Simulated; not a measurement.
# Sn3C2: what a guessed cell relaxes into, part 3 of 3

The task: take a trial cell of Sn3C2 to zero force and stress.

DFT PBE, scalar-relativistic, plane waves, PAW. The steps go on from the part before.

## Step 4: Relaxation on the finer mesh

The end of the coarse run is made exact in the group found at a tolerance of 0.06 Å and reduced to its primitive cell.

Contents of input.yaml:

```yaml
crystal:
  lattice:
    - [3.4543193901, 0.0, 0.0]
    - [-1.727159695, 2.9915283446, 0.0]
    - [0.0, 0.0, 8.3243795667]
  atoms:
    - { symbol: Sn, position: [0.3333333333, 0.6666666667, 0.1732271164] }
    - { symbol: Sn, position: [0.0, 0.0, 0.5] }
    - { symbol: Sn, position: [0.6666666667, 0.3333333333, 0.8267728836] }
    - { symbol: C, position: [0.6666666667, 0.3333333333, 0.3317145958] }
    - { symbol: C, position: [0.3333333333, 0.6666666667, 0.6682854042] }
basis:
  ecutwfc: 420
kpoints:
  mp_grid: { grid: [12, 12, 6] }
hamiltonian:
  xc: pbe
scf:
  occupations: { method: gaussian, width: 0.1 }
output:
  forces: true
  stress: true
  eigenvalues: true
  write_density: true
  write_potential: true
  elf: true
  volumetric_format: npy
relax:
  adjacent_minimum: "off"
  f_tol: 0.01
  max_steps: 80
  cell: { stress_tol: 0.05 }
```

Launch:

```sh
$ dft run input.yaml --threads 1 --pin off --max-ram 2560MiB --backend cpu --events-out ev --progress --plain --runs-dir out
```

The program printed:

```text
Warning: RAYON_NUM_THREADS=1 ignored (pool sized by the plan → 1); use --threads N
Engine: dft, x86_64-unknown-linux-gnu
Pseudopotentials: kind: paw
Pseudopotential: Sn, paw, valence charge 14, recommended cutoff 420 eV (normal), Sn.paw
Pseudopotential: C, paw, valence charge 4, recommended cutoff 420 eV (normal), C.paw
Functional definition: PBE
  parameter kappa = 0.804
  parameter beta = 0.06672455060314922
  exchange = pbe_x(kappa = kappa, mu = beta*pi^2/3)
  correlation = pbe_c(beta = beta)
Crystal: 5 atoms, lattice volume = 86.022 Å³
Basis set: ecut = 420 eV, 1659 PW (Γ), exchange–correlation on 48×48×120 points (8 copies of the dense FFT grid, shifted against one another)
Bands: 30, of which v1, the nominal top of the filled ones, is band 25 counted from 1 (24 counted from 0)
Symmetry: 12 space group operations
Space group: P-3m1 (ITA 164), of the structure as read, at distance tolerance 4.4e-5 Å
k-points: 100 of 864
Non-local potential: Sn, projectors of the file, l = 0: 2, l = 1: 2, l = 2: 2, l = 3: 2
Non-local potential: C, projectors of the file, l = 0: 2, l = 1: 2, l = 2: 1
PAW form: soft (Blöchl's): semilocal exchange-correlation on the pseudo side does not see the compensation charge
PAW one-centre angular grid: Sn, 590 points (default); XC on 64 Gauss nodes
PAW one-centre angular grid: C, 110 points (default); XC on 64 Gauss nodes
Initial density: superposition of atomic densities (neutral atoms: chi_scale 0, normalization atom), corrected by the library's trained network
Initial wavefunctions: pseudopotential atomic-orbital guess
Functional: x = pbe(κ = 0.804, μ = 0.2195149727645171), c = pbe(β = 0.06672455060314922)
SCF iter   1: F=—  HF=-18569.402859 eV  |F-HF|=—  |Δ(HF+E_count)|=         —  Δρ=3.30e-3  dr2=1.03e-2  ethr=1.77e-3  ⟨swp⟩=6.3  Hψ=13246  notcnv=0
preconditioner: auto → Kerker (q_TF=auto, 2.492 Å⁻¹)  [metal: Δε(μ)=0.014 eV  Ē_g=17.953 eV  σ=0.100 eV  W_gap=0.08  n_scr=24 (ndim 8)  ℏωp=28.3 eV  f_vac=0.000  D(μ)=1.45/eV (n_scr^D=4)]
SCF iter   2: F=—  HF=-18569.398624 eV  |F-HF|=—  |Δ(HF+E_count)|=   4.24e-3  Δρ=1.50e-3  dr2=2.09e-3  ethr=2.06e-5  ⟨swp⟩=2.9  Hψ=6484  notcnv=0
SCF iter   3: F=—  HF=-18569.398500 eV  |F-HF|=—  |Δ(HF+E_count)|=   1.23e-4  Δρ=6.90e-4  dr2=3.99e-4  ethr=4.19e-6  ⟨swp⟩=2.0  Hψ=5383  notcnv=0
SCF iter   4: F=—  HF=-18569.398509 eV  |F-HF|=—  |Δ(HF+E_count)|=   8.53e-6  Δρ=1.81e-4  dr2=3.19e-5  ethr=7.98e-7  ⟨swp⟩=2.3  Hψ=4735  notcnv=0
SCF iter   5: F=—  HF=-18569.398512 eV  |F-HF|=—  |Δ(HF+E_count)|=   3.08e-6  Δρ=4.91e-5  dr2=1.81e-6  ethr=6.38e-8  ⟨swp⟩=2.7  Hψ=3898  notcnv=0
SCF iter   6: F=-18569.398513 eV  HF=-18569.398513 eV  |F-HF|=9.67e-9  |Δ(HF+E_count)|=   7.55e-7  Δρ=9.76e-6  dr2=9.37e-8  ethr=2.00e-10  ⟨swp⟩=9.5  Hψ=22419  notcnv=0
SCF 1 converged in 6 iterations: F = -18569.398513 eV  dr2 = 9.37e-8
relax step   1: F+E_penalty+E_count = -18569.39851283 eV  Δ(F+E_penalty+E_count) = +0.000e0 eV  max|allowed force component| = 1.696e-1 eV/Å  Δτ_max = 0.0000 Å  P = +0.030 GPa  Ω = 86.022 Å³  (6 SCF iters, dr2 threshold 1.00e-7 eV, accepted)
Crystal: 5 atoms, lattice volume = 81.464 Å³
Basis set: ecut = 420 eV, 1611 PW (Γ), exchange–correlation on 48×48×120 points (8 copies of the dense FFT grid, shifted against one another)
Initial density: handed on by an earlier stage of this run
Initial wavefunctions: those handed on with the density
iter 1 solved again at ethr=2.41e-4 eV; its pass at ethr=3.10e-3 eV (dr2=1.20e-1 eV) is discarded
SCF iter   1: F=—  HF=-18569.233339 eV  |F-HF|=—  |Δ(HF+E_count)|=         —  Δρ=1.10e-2  dr2=1.22e-1  ethr=2.41e-4  ⟨swp⟩=1.0  Hψ=17275  notcnv=0
preconditioner: auto → Kerker (q_TF=auto, 2.515 Å⁻¹)  [metal: Δε(μ)=0.014 eV  Ē_g=18.015 eV  σ=0.100 eV  W_gap=0.08  n_scr=24 (ndim 8)  ℏωp=29.1 eV  f_vac=0.000  D(μ)=1.21/eV (n_scr^D=4)]
SCF iter   2: F=—  HF=-18569.218708 eV  |F-HF|=—  |Δ(HF+E_count)|=   1.46e-2  Δρ=6.61e-3  dr2=5.67e-2  ethr=2.41e-4  ⟨swp⟩=1.0  Hψ=3001  notcnv=0
SCF iter   3: F=—  HF=-18569.209473 eV  |F-HF|=—  |Δ(HF+E_count)|=   9.23e-3  Δρ=1.02e-3  dr2=2.24e-3  ethr=1.13e-4  ⟨swp⟩=2.0  Hψ=3563  notcnv=0
SCF iter   4: F=—  HF=-18569.209243 eV  |F-HF|=—  |Δ(HF+E_count)|=   2.31e-4  Δρ=4.02e-4  dr2=3.26e-4  ethr=4.48e-6  ⟨swp⟩=2.2  Hψ=3711  notcnv=0
SCF iter   5: F=—  HF=-18569.209208 eV  |F-HF|=—  |Δ(HF+E_count)|=   3.48e-5  Δρ=1.04e-4  dr2=1.59e-5  ethr=6.52e-7  ⟨swp⟩=2.0  Hψ=3259  notcnv=0
SCF iter   6: F=—  HF=-18569.209208 eV  |F-HF|=—  |Δ(HF+E_count)|=   4.74e-7  Δρ=3.06e-5  dr2=1.38e-6  ethr=3.18e-8  ⟨swp⟩=2.0  Hψ=3907  notcnv=0
SCF iter   7: F=-18569.209208 eV  HF=-18569.209208 eV  |F-HF|=2.26e-9  |Δ(HF+E_count)|=   2.16e-7  Δρ=1.00e-5  dr2=1.02e-7  ethr=1.00e-9  ⟨swp⟩=11.9  Hψ=23359  notcnv=0
SCF 2 converged in 7 iterations: F = -18569.209208 eV  dr2 = 1.02e-7
relax step   2: F+E_penalty+E_count = -18569.20920822 eV  Δ(F+E_penalty+E_count) = +1.893e-1 eV  max|allowed force component| = 1.408e0 eV/Å  Δτ_max = 0.1950 Å  P = +1.560 GPa  Ω = 81.464 Å³  energy of the carried Pulay correction = +5.106e-3 eV  (7 SCF iters, dr2 threshold 5.00e-7 eV, rejected (line search))
Crystal: 5 atoms, lattice volume = 85.586 Å³
Basis set: ecut = 420 eV, 1647 PW (Γ), exchange–correlation on 48×48×120 points (8 copies of the dense FFT grid, shifted against one another)
iter 1 solved again at ethr=2.36e-4 eV; its pass at ethr=3.10e-3 eV (dr2=1.18e-1 eV) is discarded
SCF iter   1: F=—  HF=-18569.427170 eV  |F-HF|=—  |Δ(HF+E_count)|=         —  Δρ=1.03e-2  dr2=1.18e-1  ethr=2.36e-4  ⟨swp⟩=1.0  Hψ=17081  notcnv=0
preconditioner: auto → Kerker (q_TF=auto, 2.495 Å⁻¹)  [metal: Δε(μ)=0.005 eV  Ē_g=18.031 eV  σ=0.100 eV  W_gap=0.03  n_scr=24 (ndim 8)  ℏωp=28.4 eV  f_vac=0.000  D(μ)=1.47/eV (n_scr^D=4)]
SCF iter   2: F=—  HF=-18569.412321 eV  |F-HF|=—  |Δ(HF+E_count)|=   1.48e-2  Δρ=5.95e-3  dr2=5.22e-2  ethr=2.36e-4  ⟨swp⟩=1.0  Hψ=3000  notcnv=0
SCF iter   3: F=—  HF=-18569.404019 eV  |F-HF|=—  |Δ(HF+E_count)|=   8.30e-3  Δρ=9.61e-4  dr2=2.60e-3  ethr=1.04e-4  ⟨swp⟩=2.0  Hψ=3588  notcnv=0
SCF iter   4: F=—  HF=-18569.403761 eV  |F-HF|=—  |Δ(HF+E_count)|=   2.58e-4  Δρ=3.80e-4  dr2=3.44e-4  ethr=5.20e-6  ⟨swp⟩=2.2  Hψ=3676  notcnv=0
SCF iter   5: F=—  HF=-18569.403740 eV  |F-HF|=—  |Δ(HF+E_count)|=   2.10e-5  Δρ=1.20e-4  dr2=2.91e-5  ethr=6.87e-7  ⟨swp⟩=2.0  Hψ=3290  notcnv=0
SCF iter   6: F=—  HF=-18569.403738 eV  |F-HF|=—  |Δ(HF+E_count)|=   2.76e-6  Δρ=4.81e-5  dr2=4.76e-6  ethr=5.83e-8  ⟨swp⟩=2.0  Hψ=3928  notcnv=0
SCF iter   7: F=—  HF=-18569.403736 eV  |F-HF|=—  |Δ(HF+E_count)|=   1.53e-6  Δρ=1.51e-5  dr2=2.92e-7  ethr=9.53e-9  ⟨swp⟩=2.0  Hψ=3610  notcnv=0
SCF iter   8: F=—  HF=-18569.403736 eV  |F-HF|=—  |Δ(HF+E_count)|=   2.05e-9  Δρ=3.70e-6  dr2=3.13e-8  ethr=5.84e-10  ⟨swp⟩=2.3  Hψ=4436  notcnv=0
SCF iter   9: F=—  HF=-18569.403736 eV  |F-HF|=—  |Δ(HF+E_count)|=  1.38e-10  Δρ=1.29e-6  dr2=2.78e-9  ethr=6.26e-11  ⟨swp⟩=2.8  Hψ=5187  notcnv=0
SCF iter  10: F=—  HF=-18569.403736 eV  |F-HF|=—  |Δ(HF+E_count)|=  1.31e-10  Δρ=5.15e-7  dr2=2.88e-10  ethr=5.56e-12  ⟨swp⟩=2.0  Hψ=5350  notcnv=0
SCF iter  11: F=-18569.403736 eV  HF=-18569.403736 eV  |F-HF|=1.46e-11  |Δ(HF+E_count)|=  2.91e-11  Δρ=2.07e-7  dr2=4.44e-11  ethr=1.00e-12  ⟨swp⟩=6.7  Hψ=14592  notcnv=0
SCF 3 converged in 11 iterations: F = -18569.403736 eV  dr2 = 4.44e-11
relax step   3: F+E_penalty+E_count = -18569.40373617 eV  Δ(F+E_penalty+E_count) = -5.223e-3 eV  max|allowed force component| = 1.609e-1 eV/Å  Δτ_max = 0.0196 Å  P = -0.006 GPa  Ω = 85.586 Å³  energy of the carried Pulay correction = +4.766e-4 eV  (11 SCF iters, accepted)
[... 11 lines left out ...]
relax step   4: F+E_penalty+E_count = -18569.41029217 eV  Δ(F+E_penalty+E_count) = -6.556e-3 eV  max|allowed force component| = 8.780e-2 eV/Å  Δτ_max = 0.0262 Å  P = -0.102 GPa  Ω = 85.306 Å³  energy of the carried Pulay correction = +7.841e-4 eV  (6 SCF iters, dr2 threshold 5.00e-7 eV, accepted)
[... 10 lines left out ...]
relax step   5: F+E_penalty+E_count = -18569.41151170 eV  Δ(F+E_penalty+E_count) = -1.220e-3 eV  max|allowed force component| = 4.120e-2 eV/Å  Δτ_max = 0.0107 Å  P = +0.302 GPa  Ω = 84.864 Å³  energy of the carried Pulay correction = +1.271e-3 eV  (5 SCF iters, dr2 threshold 4.82e-7 eV, accepted)
[... 9 lines left out ...]
relax step   6: F+E_penalty+E_count = -18569.41186785 eV  Δ(F+E_penalty+E_count) = -3.562e-4 eV  max|allowed force component| = 3.972e-3 eV/Å  Δτ_max = 0.0065 Å  P = -0.043 GPa  Ω = 85.311 Å³  energy of the carried Pulay correction = +7.779e-4 eV  (5 SCF iters, dr2 threshold 5.00e-7 eV, accepted)
[... 8 lines left out ...]
relax step   7: F+E_penalty+E_count = -18569.41195522 eV  Δ(F+E_penalty+E_count) = -8.737e-5 eV  max|allowed force component| = 1.965e-3 eV/Å  Δτ_max = 0.0005 Å  P = +0.010 GPa  Ω = 85.252 Å³  energy of the carried Pulay correction = +8.433e-4 eV  (4 SCF iters, dr2 threshold 3.80e-8 eV, accepted)
Initial wavefunctions: pseudopotential atomic-orbital guess (no wavefunctions were taken with the density)
iter 1 solved again at ethr=2.56e-7 eV; its pass at ethr=3.10e-3 eV (dr2=1.28e-4 eV) is discarded
SCF iter   1: F=—  HF=-18569.411115 eV  |F-HF|=—  |Δ(HF+E_count)|=         —  Δρ=3.32e-5  dr2=1.86e-7  ethr=2.56e-7  ⟨swp⟩=3.0  Hψ=20048  notcnv=0
preconditioner: auto → Kerker (q_TF=auto, 2.496 Å⁻¹)  [metal: Δε(μ)=0.061 eV  Ē_g=17.978 eV  σ=0.100 eV  W_gap=0.32  n_scr=24 (ndim 8)  ℏωp=28.4 eV  f_vac=0.000  D(μ)=1.17/eV (n_scr^D=4)]
SCF iter   2: F=—  HF=-18569.411108 eV  |F-HF|=—  |Δ(HF+E_count)|=   7.46e-6  Δρ=1.76e-5  dr2=4.45e-8  ethr=3.72e-10  ⟨swp⟩=2.7  Hψ=5845  notcnv=0
SCF iter   3: F=—  HF=-18569.411108 eV  |F-HF|=—  |Δ(HF+E_count)|=   1.83e-7  Δρ=3.86e-6  dr2=6.65e-9  ethr=8.90e-11  ⟨swp⟩=2.1  Hψ=4159  notcnv=0
SCF iter   4: F=—  HF=-18569.411108 eV  |F-HF|=—  |Δ(HF+E_count)|=   6.71e-9  Δρ=6.14e-7  dr2=1.12e-9  ethr=1.33e-11  ⟨swp⟩=2.0  Hψ=3985  notcnv=0
SCF iter   5: F=—  HF=-18569.411108 eV  |F-HF|=—  |Δ(HF+E_count)|=  1.78e-10  Δρ=3.69e-7  dr2=2.52e-10  ethr=2.25e-12  ⟨swp⟩=2.4  Hψ=5129  notcnv=0
SCF iter   6: F=-18569.411108 eV  HF=-18569.411108 eV  |F-HF|=1.46e-11  |Δ(HF+E_count)|=    0.00e0  Δρ=6.65e-8  dr2=7.90e-12  ethr=1.00e-12  ⟨swp⟩=4.9  Hψ=15199  notcnv=0
SCF 8 converged in 6 iterations: F = -18569.411108 eV  dr2 = 7.90e-12
relax step   8: F+E_penalty+E_count = -18569.41110801 eV  Δ(F+E_penalty+E_count) = +8.472e-4 eV  max|allowed force component| = 2.190e-3 eV/Å  Δτ_max = 0.0000 Å  P = +0.003 GPa  Ω = 85.252 Å³  stress off target by 5.20e-3 GPa  SCF on the basis re-selected at this cell (its energy is not comparable with the rows above)  (6 SCF iters)
basis re-selected at this cell: Δ(F+E_penalty+E_count) = +8.472e-4 eV, ΔP = -0.007 GPa vs the last step (what re-selecting the basis moved, of the pressure what is left beyond the Pulay correction that the steps carried, after the strain that the cell walked since its last selection, with what the two solves' SCF thresholds leave and, on support functions, any second-order correction that the steps lacked; it is no measure of the basis error at this ecutwfc). This SCF's stress stands 5.20e-3 GPa from its target on what of the cell is left free (relax.cell.stress_tol is 5.00e-2 GPa) and its largest allowed force component is 2.19e-3 eV/Å (relax.f_tol is 1.00e-2 eV/Å): within both
SCF converged after 6 iterations
Free energy (F): -18569.411108 eV
Harris-Foulkes:  -18569.411108 eV  (|F-HF|=1.46e-11)
Internal energy: -18569.405260 eV  (E = F + TS)
E sigma→0 (E₀):  -18569.408184 eV
Entropy (-TS):   -0.005848 eV (-1.170 meV/atom)
Fermi energy:    12.354582 eV
--- Per-component energies (eV) ---
  E_band       = -139.602328
  E_kinetic    = 730.203822
  E_local      = -2431.069349  (includes V_loc(G=0)·N_el)
  E_nonlocal   = -41.791172
  E_hartree    = 1545.877867
  E_xc         = -1241.808106
  E_vxc        = -405.121760  (∫ρ·V_xc dr)
  E_paw        = -12610.188768  (= ΣΔE_a)
  E_vpaw       = -1083.579575  (= ΣTr[D̂ρ^β])
  E_aug_tail   = 0.000009  (compensation charges beyond the density's cutoff)
  E_ewald      = -4520.629562
  E_smearing   = -0.005848  (= −TS)
  E_closure    = 0.000000  (closes the sum)
  Σ components = -18569.411108   (vs F -18569.411108, Δ=0.00e0)
--- Forces (eV/Å), atoms counted from 1 ---
  atom   1  Sn    -0.00000000     0.00000000    -0.00218976
  atom   2  Sn    -0.00000000    -0.00000000     0.00000000
  atom   3  Sn     0.00000000    -0.00000000     0.00218976
  atom   4  C     -0.00000000     0.00000000     0.00074999
  atom   5  C      0.00000000    -0.00000000    -0.00074999
  max |Σ_I F_I| component: 2.78e-17 eV/Å
--- Stress (GPa, compression-positive) ---
        0.001947       0.000000      -0.000000
        0.000000       0.001947      -0.000000
       -0.000000      -0.000000       0.005204
  P = ⅓ Tr σ = 0.0030 GPa (0.030 kbar)
--- Band table (eV; the first three rows and the last of 100) ---
  k-point 0: bands = ["-9.3703", "-9.3574", "-9.3574", "-9.3046", "-9.3046", "-9.1629", "-9.1629", "-9.1443", "-9.1443", "-9.1354", "-9.1337", "-9.0778", "-9.0778", "-9.0391", "-9.0391", "-1.8584", "-0.3750", "2.6931", "7.1931", "7.8381", "11.5380", "11.5380", "11.7160", "11.7160", "13.4700", "13.8870", "15.2544", "17.0180", "17.0180", "17.6560"]
  k-point 1: bands = ["-9.3704", "-9.3574", "-9.3574", "-9.3040", "-9.3040", "-9.1619", "-9.1619", "-9.1459", "-9.1459", "-9.1357", "-9.1333", "-9.0804", "-9.0804", "-9.0365", "-9.0365", "-1.8351", "-0.4525", "2.9045", "6.3236", "8.7426", "11.5309", "11.5309", "11.7250", "11.7250", "12.9354", "14.1098", "15.4500", "16.9330", "16.9330", "17.7158"]
  k-point 2: bands = ["-9.3704", "-9.3574", "-9.3574", "-9.3030", "-9.3030", "-9.1592", "-9.1592", "-9.1499", "-9.1499", "-9.1361", "-9.1329", "-9.0848", "-9.0848", "-9.0320", "-9.0320", "-1.7827", "-0.6025", "3.4634", "5.2749", "9.8969", "11.5182", "11.5182", "11.7414", "11.7414", "12.0484", "14.2298", "15.8040", "16.7988", "16.7988", "17.9219"]
  k-point 99: bands = ["-9.3850", "-9.3850", "-9.3114", "-9.3031", "-9.3031", "-9.1554", "-9.1414", "-9.1414", "-9.1126", "-9.1126", "-9.0967", "-9.0835", "-9.0562", "-9.0197", "-9.0197", "2.2459", "2.2459", "4.7427", "5.1878", "5.1878", "7.0220", "9.0121", "9.0121", "10.1464", "10.1464", "11.4435", "12.2302", "16.7703", "16.7703", "17.1155"]
--- Relaxed structure (7 steps of the walk, 6 accepted, 1 SCFs on fresh bases) ---
  F+E_penalty+E_count = -18569.41110801 eV   max|allowed force component| = 2.190e-3 eV/Å   (the final SCF, on the basis selected at the relaxed cell)
  cell:  # Å, volume = 85.2518 Å³
    - [3.4586815596073346, -2.8903983515722617e-11, -6.509606183599173e-19]
    - [-1.7293407797786358, 2.9953060942351857, -6.509606183787586e-19]
    - [-1.5687151818737602e-18, -2.717094397609999e-18, 8.229089026367314]
  atoms:
    - { symbol: Sn, position: [0.33333333333333337, 0.6666666666666669, 0.16852000973163317] }
    - { symbol: Sn, position: [0.0, 0.0, 0.5] }
    - { symbol: Sn, position: [0.6666666666666669, 0.3333333333333334, 0.831479990268367] }
    - { symbol: C, position: [0.6666666666666669, 0.3333333333333334, 0.3249945883044281] }
    - { symbol: C, position: [0.33333333333333337, 0.6666666666666669, 0.675005411695572] }
```

Run time: 4.9 min. Hardware: 1 thread of AMD EPYC (Zen 3), shared host; peak memory 0.52 GiB.

Relaxation path:

| step | energy from step 1 (eV/cell) | largest force component (eV/Å) | pressure (GPa) | volume (Å³) |
| --- | --- | --- | --- | --- |
| 1 | 0.0000 | 0.1696 | 0.03 | 86.02 |
| 2 | 0.1893 | 1.4081 | 1.56 | 81.46 |
| 3 | -0.0052 | 0.1609 | -0.01 | 85.59 |
| 4 | -0.0118 | 0.0878 | -0.10 | 85.31 |
| 5 | -0.0130 | 0.0412 | 0.30 | 84.86 |
| 6 | -0.0134 | 0.0040 | -0.04 | 85.31 |
| 7 | -0.0134 | 0.0020 | 0.01 | 85.25 |
| 8 | -0.0126 | 0.0022 | 0.00 | 85.25 |

Step 1 is the start. Step 8 repeats the geometry before it on a plane-wave basis chosen anew for that cell, so its energy need not be comparable with the rows above. Step 2 was tried and not accepted.

|  | before | after | change |
| --- | --- | --- | --- |
| a (Å) | 3.454 | 3.459 | +0.1 % |
| b (Å) | 3.454 | 3.459 | +0.1 % |
| c (Å) | 8.324 | 8.229 | -1.1 % |
| volume (Å³/atom) | 17.20 | 17.05 | -0.9 % |
| shortest distance (Å) | 2.391 | 2.376 | -0.6 % |
| space group (0.01 Å) | P-3m1 | P-3m1 | same |

Forces and stress were held to the start's 12 operations: a distortion of lower symmetry was not tested.

Density in a lattice plane of the grid's cell (edges 3.46 and 8.23 Å, at 0.333 of the third edge), which holds Sn and C.

Ten even steps from ' ' (0.07 e/Å³) to '@' (12.92 e/Å³):
```
                    
            ::::..  
          ::%%@@==  
          ::##%%--  
            ....    
                    
                    
                    
                    
                    
                    
                    
            ....    
            ....    
                    
                    
                    
                    
                    
                    
```
Columns run along the first of these edges and rows up along the second, over one cell in 10 and 20 even steps from the bottom left corner. Atoms in the plane (fractional): Sn at (0.67, 0.83), C at (0.67, 0.32).

ELF in the same plane.

Values, 12 rows by 6 columns:
```
0.35 0.15 0.36 0.36 0.24 0.36
0.28 0.21 0.28 0.12 0.00 0.12
0.36 0.49 0.36 0.26 0.19 0.26
0.50 0.66 0.50 0.20 0.15 0.20
0.31 0.36 0.31 0.12 0.05 0.12
0.24 0.28 0.23 0.19 0.18 0.19
0.31 0.22 0.31 0.70 0.76 0.70
0.50 0.15 0.50 0.77 0.03 0.77
0.36 0.21 0.36 0.75 0.70 0.75
0.28 0.33 0.28 0.28 0.27 0.28
0.36 0.40 0.35 0.16 0.08 0.16
0.28 0.28 0.28 0.42 0.47 0.42
```
Columns run along the first of these edges and rows up along the second, over one cell in 6 and 12 even steps from the bottom left corner. Atoms in the plane (fractional): Sn at (0.67, 0.83), C at (0.67, 0.32).

Both are smooth fields of the valence electrons: close to the nuclei they are not physical.

The highest ELF values outside the cores: 0.82 in the shell around C, 0.7 Å from C; 0.47 beside Sn, off the lines to its neighbours, 1.4 Å from Sn.

## Step 5: What came out

What follows sums up all 3 parts. Changes of volume or cell count from the first structure of part 1.

| quantity | value |
| --- | --- |
| symmetry at the end (tolerance 0.05 Å) | space group P-3m1 (No. 164) |
| conventional cell | a = 3.459 Å, b = 3.459 Å, c = 8.229 Å, α = 90.00°, β = 90.00°, γ = 120.00° |
| volume | 17.05 Å³/atom |
| energy over the elements, grey Sn | +1.02 eV/atom |
| gap on the mesh | none (metal) |

In words: The space group P-3m1 (No. 164) is kept, and the volume per atom shrinks by 41.8 % from the first guess. With a positive formation energy it can't be a ground state. No finished test with a distortion of lower symmetry is shown, so the end may be a saddle point. 
